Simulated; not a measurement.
# LiBr+ (quartet): correlated methods under varied settings

What do other methods and options give for LiBr+ (quartet) at this geometry, and how long do they take?

Computed with an electronic-structure code, Gaussian basis. Level: the settings change from run to run.

12 further runs of the same task are left out: 4 for a known fault of the program, 4 that didn't finish, 4 set aside as unsound or not needed. Runs told in other sessions of the task aren't counted.

**1. What is computed**

The geometry is a PBE0/def2-TZVP stationary point (not a proven minimum) of the parent state, kept for this charge and spin. No spin-orbit coupling is included. The filled d shell of Br may be among the frozen orbitals whatever the setting's name suggests.

2 atoms, charge 1, spin multiplicity 4.

Atoms are counted from 1 here; the program's logs count them from 0.

Bond lengths: Br1–Li2 2.512 Å.

**2. BCCD on UHF/def2-SVP**

The input, in.yaml:

```yaml
crystal:
  periodic: [false, false, false]
  atoms:
    - {symbol: Br, position_ang: [0.000000, 0.000000, 0.000000]}
    - {symbol: Li, position_ang: [0.000000, 0.000000, 2.512400]}
basis:
  gaussian: {orbitals: def2-SVP}
total_charge: 1
magnetization: {spin_polarized: true, initial_magnetization: 3}
correlation: {method: bccd, electrons: outside_noble_gas}
accuracy: high
scf: {lower_state_search: light}
```

The run is started by

```bash
$ dft run in.yaml --threads 1 --pin off --events-out ev --progress --plain --max-ram 2393MiB
```

What it wrote, cut to the lines that bear on the results:

```text
Functional definition: HF
  name "HF"
  cite "Fock, Z. Phys. 61, 126 (1930) doi:10.1007/BF01340294"
  parent pbe
[...]
703 factors; integrals over basis functions are off by at most 4.7e-9 eV
[...]
mean field -70179.91758449 eV, -2579.0644015732 hartree, gradient 1.5e-8 eV, S^2 3.756963; 16 other end points of the search recorded, 0 dependent functions left out
determinant -70179.91758449 eV, -2579.0644015732 hartree, with singles and doubles -70182.60392912 eV, -2579.1631229175 hartree
determinant -70179.50749592 eV, -2579.0493310964 hartree, with singles and doubles -70182.20693306 eV, -2579.1485335814 hartree
determinant -70178.43474634 eV, -2579.0099082764 hartree, with singles and doubles -70181.07092205 eV, -2579.1067859469 hartree
determinant -70178.10313945 eV, -2578.9977219478 hartree, with singles and doubles -70180.71252674 eV, -2579.0936151622 hartree
determinant -70177.94932340 eV, -2578.9920693126 hartree, with singles and doubles -70180.55796188 eV, -2579.0879350082 hartree
determinant -70177.06019394 eV, -2578.9593944073 hartree, with singles and doubles -70179.75822115 eV, -2579.0585450785 hartree
determinant -70176.72957140 eV, -2578.9472442533 hartree, with singles and doubles -70179.42282245 eV, -2579.0462194036 hartree
determinant -70179.91758449 eV, -2579.0644015732 hartree, with singles and doubles -70182.60464202 eV, -2579.1631491163 hartree
determinant -70179.50749592 eV, -2579.0493310964 hartree, with singles and doubles -70182.20697385 eV, -2579.1485350805 hartree
15 core orbitals not correlated: weight in the atoms' cores, before any rotation towards them, 1.000 or more for the frozen orbitals, at most 0.000 for the correlated occupied ones
reference -70179.91758449 eV, -2579.0644015732 hartree; 5, 2 occupied and 21, 24 virtual orbitals, 703 factors
second order -2.22108645 eV of doubles, -0.00000000 eV of singles
cycle   1  -2.68532254 eV  change    1.7e-3 eV  update   1.2e-3
[...]
cycle  16  -2.68521800 eV  change   5.2e-10 eV  update  6.8e-10
Total energy: -70182.60280248 eV, -2579.1630815145 hartree
```

Run time: 5.5 s. Hardware: 1 thread of AMD EPYC 7B13, shared host.

From the report: ⟨S²⟩ of the determinant 3.757 (pure quartet: 3.75); correlation -2.6852 eV; largest double amplitude 0.05.

**3. MRCISD+Q(relaxed)(5,4)/def2-mTZVP**

The input, in.yaml:

```yaml
crystal:
  periodic: [false, false, false]
  atoms:
    - {symbol: Br, position_ang: [0.000000, 0.000000, 0.000000]}
    - {symbol: Li, position_ang: [0.000000, 0.000000, 2.512400]}
basis:
  gaussian: {orbitals: def2-mTZVP}
total_charge: 1
magnetization: {spin_polarized: false, initial_magnetization: 3}
correlation: {method: fic_mrcisd_q_relaxed, electrons: outside_noble_gas, active_space: {window: {electrons: 5, orbitals: 4}}}
```

Launched as before.

What it wrote, cut to the lines that bear on the results:

```text
Functional definition: HF
  name "HF"
  cite "Fock, Z. Phys. 61, 126 (1930) doi:10.1007/BF01340294"
  parent pbe
[...]
420 factors; integrals over basis functions are off by at most 1.2e-4 eV
[...]
mean field -70188.54788510 eV, -2579.3815592711 hartree, gradient 4.4e-6 eV, S^2 3.750000; 9 other end points of the search recorded, 0 dependent functions left out
reference -70188.54788510 eV, -2579.3815592711 hartree; 20, 17 occupied and 24, 27 virtual orbitals, 420 factors
state -70188.54788510 eV, -2579.3815592711 hartree
contracted CI cycle   1: correlation 0.00000000 eV, 0.0000000000 hartree, residual 1.39e1 eV
contracted CI cycle   2: correlation -2.80023486 eV, -0.1029067329 hartree, residual 1.80e0 eV
contracted CI cycle   3: correlation -2.86278269 eV, -0.1052053233 hartree, residual 3.79e-1 eV
contracted CI cycle   4: correlation -2.86525370 eV, -0.1052961315 hartree, residual 8.42e-2 eV
contracted CI cycle   5: correlation -2.86540949 eV, -0.1053018565 hartree, residual 2.53e-2 eV
contracted CI cycle   6: correlation -2.86542347 eV, -0.1053023703 hartree, residual 7.49e-3 eV
contracted CI cycle   7: correlation -2.86542467 eV, -0.1053024145 hartree, residual 2.46e-3 eV
contracted CI cycle   8: correlation -2.86542478 eV, -0.1053024185 hartree, residual 5.59e-4 eV
contracted CI cycle   9: correlation -2.86542479 eV, -0.1053024186 hartree, residual 9.90e-5 eV
state -70188.54788510 eV, -2579.3815592711 hartree; corrected -70191.56537269 eV, -2579.4924498946 hartree
WARN: 1 active orbitals are nearly empty or full. The corrections depend on them more than the energy does, and are more stable in an active space without them
Total energy: -70191.56537269 eV, -2579.4924498946 hartree
```

It took 1.7 s on 1 thread of AMD EPYC 7B13, shared host.

From the report: 2 determinants; active occupations 2.00, 1.00, 1.00, 1.00. The report marks this result as in doubt.

**4. HF (ROHF)/aug-cc-pVDZ**

The input, in.yaml:

```yaml
crystal:
  periodic: [false, false, false]
  atoms:
    - {symbol: Br, position_ang: [0.000000, 0.000000, 0.000000]}
    - {symbol: Li, position_ang: [0.000000, 0.000000, 2.512400]}
basis:
  gaussian: {orbitals: aug-cc-pVDZ}
total_charge: 1
magnetization: {spin_polarized: false, initial_magnetization: 3}
hamiltonian: {xc: hf}
accuracy: high
output: {forces: true, orbitals: {seedname: orbitals}}
```

Launched as before.

What it wrote, cut to the lines that bear on the results:

```text
Functional definition: HF
  name "HF"
  cite "Fock, Z. Phys. 61, 126 (1930) doi:10.1007/BF01340294"
  parent pbe
[...]
1009 factors; integrals over basis functions are off by at most 4.5e-9 eV
[...]
mean field -70187.91194140 eV, -2579.3581887710 hartree, gradient 3.1e-8 eV, S^2 3.750000; 2 other end points of the search recorded, 0 dependent functions left out
[...]
reference -70187.91194140 eV, -2579.3581887710 hartree; 20, 17 occupied and 39, 42 virtual orbitals, 1009 factors
Total energy: -70187.91194140 eV, -2579.3581887710 hartree
Atom 0 at     0.000000     0.000000     0.000000 Å, force    -0.000000    -0.000000    -2.104013 eV/Å
Atom 1 at     0.000000     0.000000     2.512400 Å, force     0.000000     0.000000     2.104013 eV/Å
Dipole moment:    -0.000000    -0.000000     0.013133 e Å
```

Wall time 3.2 s (1 thread of AMD EPYC 7B13, shared host).

**5. CCSDT(Q)/B on UHF/6-31G***

The input, in.yaml:

```yaml
crystal:
  periodic: [false, false, false]
  atoms:
    - {symbol: Br, position_ang: [0.000000, 0.000000, 0.000000]}
    - {symbol: Li, position_ang: [0.000000, 0.000000, 2.512400]}
basis:
  gaussian: {orbitals: "6-31G*"}
total_charge: 1
magnetization: {spin_polarized: true, initial_magnetization: 3}
hamiltonian: {pseudopotentials: {relativity: scalar}}
correlation: {method: ccsdt_q_b, electrons: outside_noble_gas}
scf: {lower_state_search: off}
output: {forces: true}
```

Launched as before.

What it wrote, cut to the lines that bear on the results:

```text
Functional definition: HF
  name "HF"
  cite "Fock, Z. Phys. 61, 126 (1930) doi:10.1007/BF01340294"
  parent pbe
[...]
759 factors; integrals over basis functions are off by at most 1.3e-7 eV
[...]
mean field -70865.05685039 eV, -2604.2428051910 hartree, gradient 4.3e-6 eV, S^2 3.756747; 0 other end points of the search recorded, 0 dependent functions left out
15 core orbitals not correlated: weight in the atoms' cores, before any rotation towards them, 0.999 or more for the frozen orbitals, at most 0.000 for the correlated occupied ones
reference -70865.05685039 eV, -2604.2428051910 hartree; 5, 2 occupied and 30, 33 virtual orbitals, 759 factors
second order -2.16067924 eV of doubles, -0.00000000 eV of singles
cycle   1  -2.49774680 eV  change   -3.4e-1 eV  update   4.5e-2
[...]
cycle  17  -2.66256868 eV  change   -6.8e-8 eV  update   1.0e-7
perturbative correction -0.00294545 eV, -0.0001082434 hartree
[...]
Total energy: -70867.72236452 eV, -2604.3407610285 hartree
Relativity: scalar
Atom 0 at     0.000000     0.000000     0.000000 Å, force     0.000000     0.000000    -1.887367 eV/Å
Atom 1 at     0.000000     0.000000     2.512400 Å, force    -0.000000     0.000000     1.887367 eV/Å
Dipole moment:    -0.000000     0.000000     0.124297 e Å
Checks for a lower state left out: starts, cluster_reference, orbital_swaps, neighbouring_geometries, increment
```

Run time: 52 s. Hardware: 1 thread of AMD EPYC 7B13, shared host; peak memory 0.67 GiB.

From the report: ⟨S²⟩ of the determinant 3.757 (pure quartet: 3.75); correlation -2.6655 eV; T1 0.018; largest double amplitude 0.06.

**6. CCSDT(Q)/B/STO-3G**

The input, in.yaml:

```yaml
crystal:
  periodic: [false, false, false]
  atoms:
    - {symbol: Br, position_ang: [0.000000, 0.000000, 0.000000]}
    - {symbol: Li, position_ang: [0.000000, 0.000000, 2.512400]}
basis:
  gaussian: {orbitals: STO-3G}
total_charge: 1
magnetization: {spin_polarized: false, initial_magnetization: 3}
hamiltonian: {xc: {name: r2SCAN}}
correlation: {method: ccsdt_q_b, electrons: all}
```

The command is unchanged.

What it wrote, cut to the lines that bear on the results:

```text
Functional definition: r2SCAN
  name "r2SCAN"
  cite "Furness, Kaplan, Ning, Perdew & Sun, J. Phys. Chem. Lett. 11, 8208 (2020) doi:10.1021/acs.jpclett.0c02405"
  cite "Furness, Kaplan, Ning, Perdew & Sun, J. Phys. Chem. Lett. 11, 9248 (2020) doi:10.1021/acs.jpclett.0c03077"
  parent r2scan
[...]
271 factors; integrals over basis functions are off by at most 1.4e-7 eV
[...]
mean field -69470.76778379 eV, -2553.0036270766 hartree, gradient 3.4e-7 eV, S^2 3.750000; 8 other end points of the search recorded, 0 dependent functions left out
[...]
reference -69432.64831253 eV, -2551.6027623461 hartree; 20, 17 occupied and 3, 6 virtual orbitals, 271 factors
second order -0.04965615 eV of doubles, -0.04594115 eV of singles
cycle   1  -0.11486452 eV  change   -1.9e-2 eV  update   2.0e-2
[...]
cycle  12  -0.14223757 eV  change   -2.1e-7 eV  update   1.4e-6
perturbative correction -0.00000091 eV, -0.0000000336 hartree
Total energy: -69432.79055101 eV, -2551.6079895139 hartree
```

Wall time 49 s (1 thread of AMD EPYC 7B13, shared host); peak memory 1.3 GiB.

From the report: correlation -0.1422 eV; T1 0.006; largest double amplitude 0.07. The orbitals are Kohn-Sham ones, so correlation energy and T1 don't compare with those on Hartree-Fock orbitals.

**7. All runs side by side**

 † marks a result that the program doubts.

| level | correlated | functions | energy (eV) | time |
| --- | --- | --- | --- | --- |
| BCCD on UHF/def2-SVP | outside noble gas | 41 | -70182.6028 | 5.5 s |
| MRCISD+Q(relaxed)(5,4)/def2-mTZVP † | outside noble gas | 44 | -70191.5654 | 1.7 s |
| HF (ROHF)/aug-cc-pVDZ |  | 59 | -70187.9119 | 3.2 s |
| CCSDT(Q)/B on UHF/6-31G* (relativity set) | outside noble gas | 50 | -70867.7224 | 52 s |
| CCSDT(Q)/B/STO-3G (on r2SCAN orbitals) | all | 23 | -69432.7906 | 49 s |

**8. What came out**

| quantity | value |
| --- | --- |
| runs | 5 |
| quickest | MRCISD+Q(relaxed)(5,4)/def2-mTZVP †, 1.7 s |
| slowest | CCSDT(Q)/B on UHF/6-31G* (relativity set), 52 s |

Total energies in different bases, with other cores or another treatment of relativity can't be set against each other. «valence» and «outside noble gas» are the program's key words; the logs give how many orbitals each freezes, and for Ga to Kr the 3d shell needn't follow the word's plain sense. CCSDT(Q)/B on UHF/6-31G* (relativity set) took 30 times as long as MRCISD+Q(relaxed)(5,4)/def2-mTZVP †; the jobs differ in more than the method.
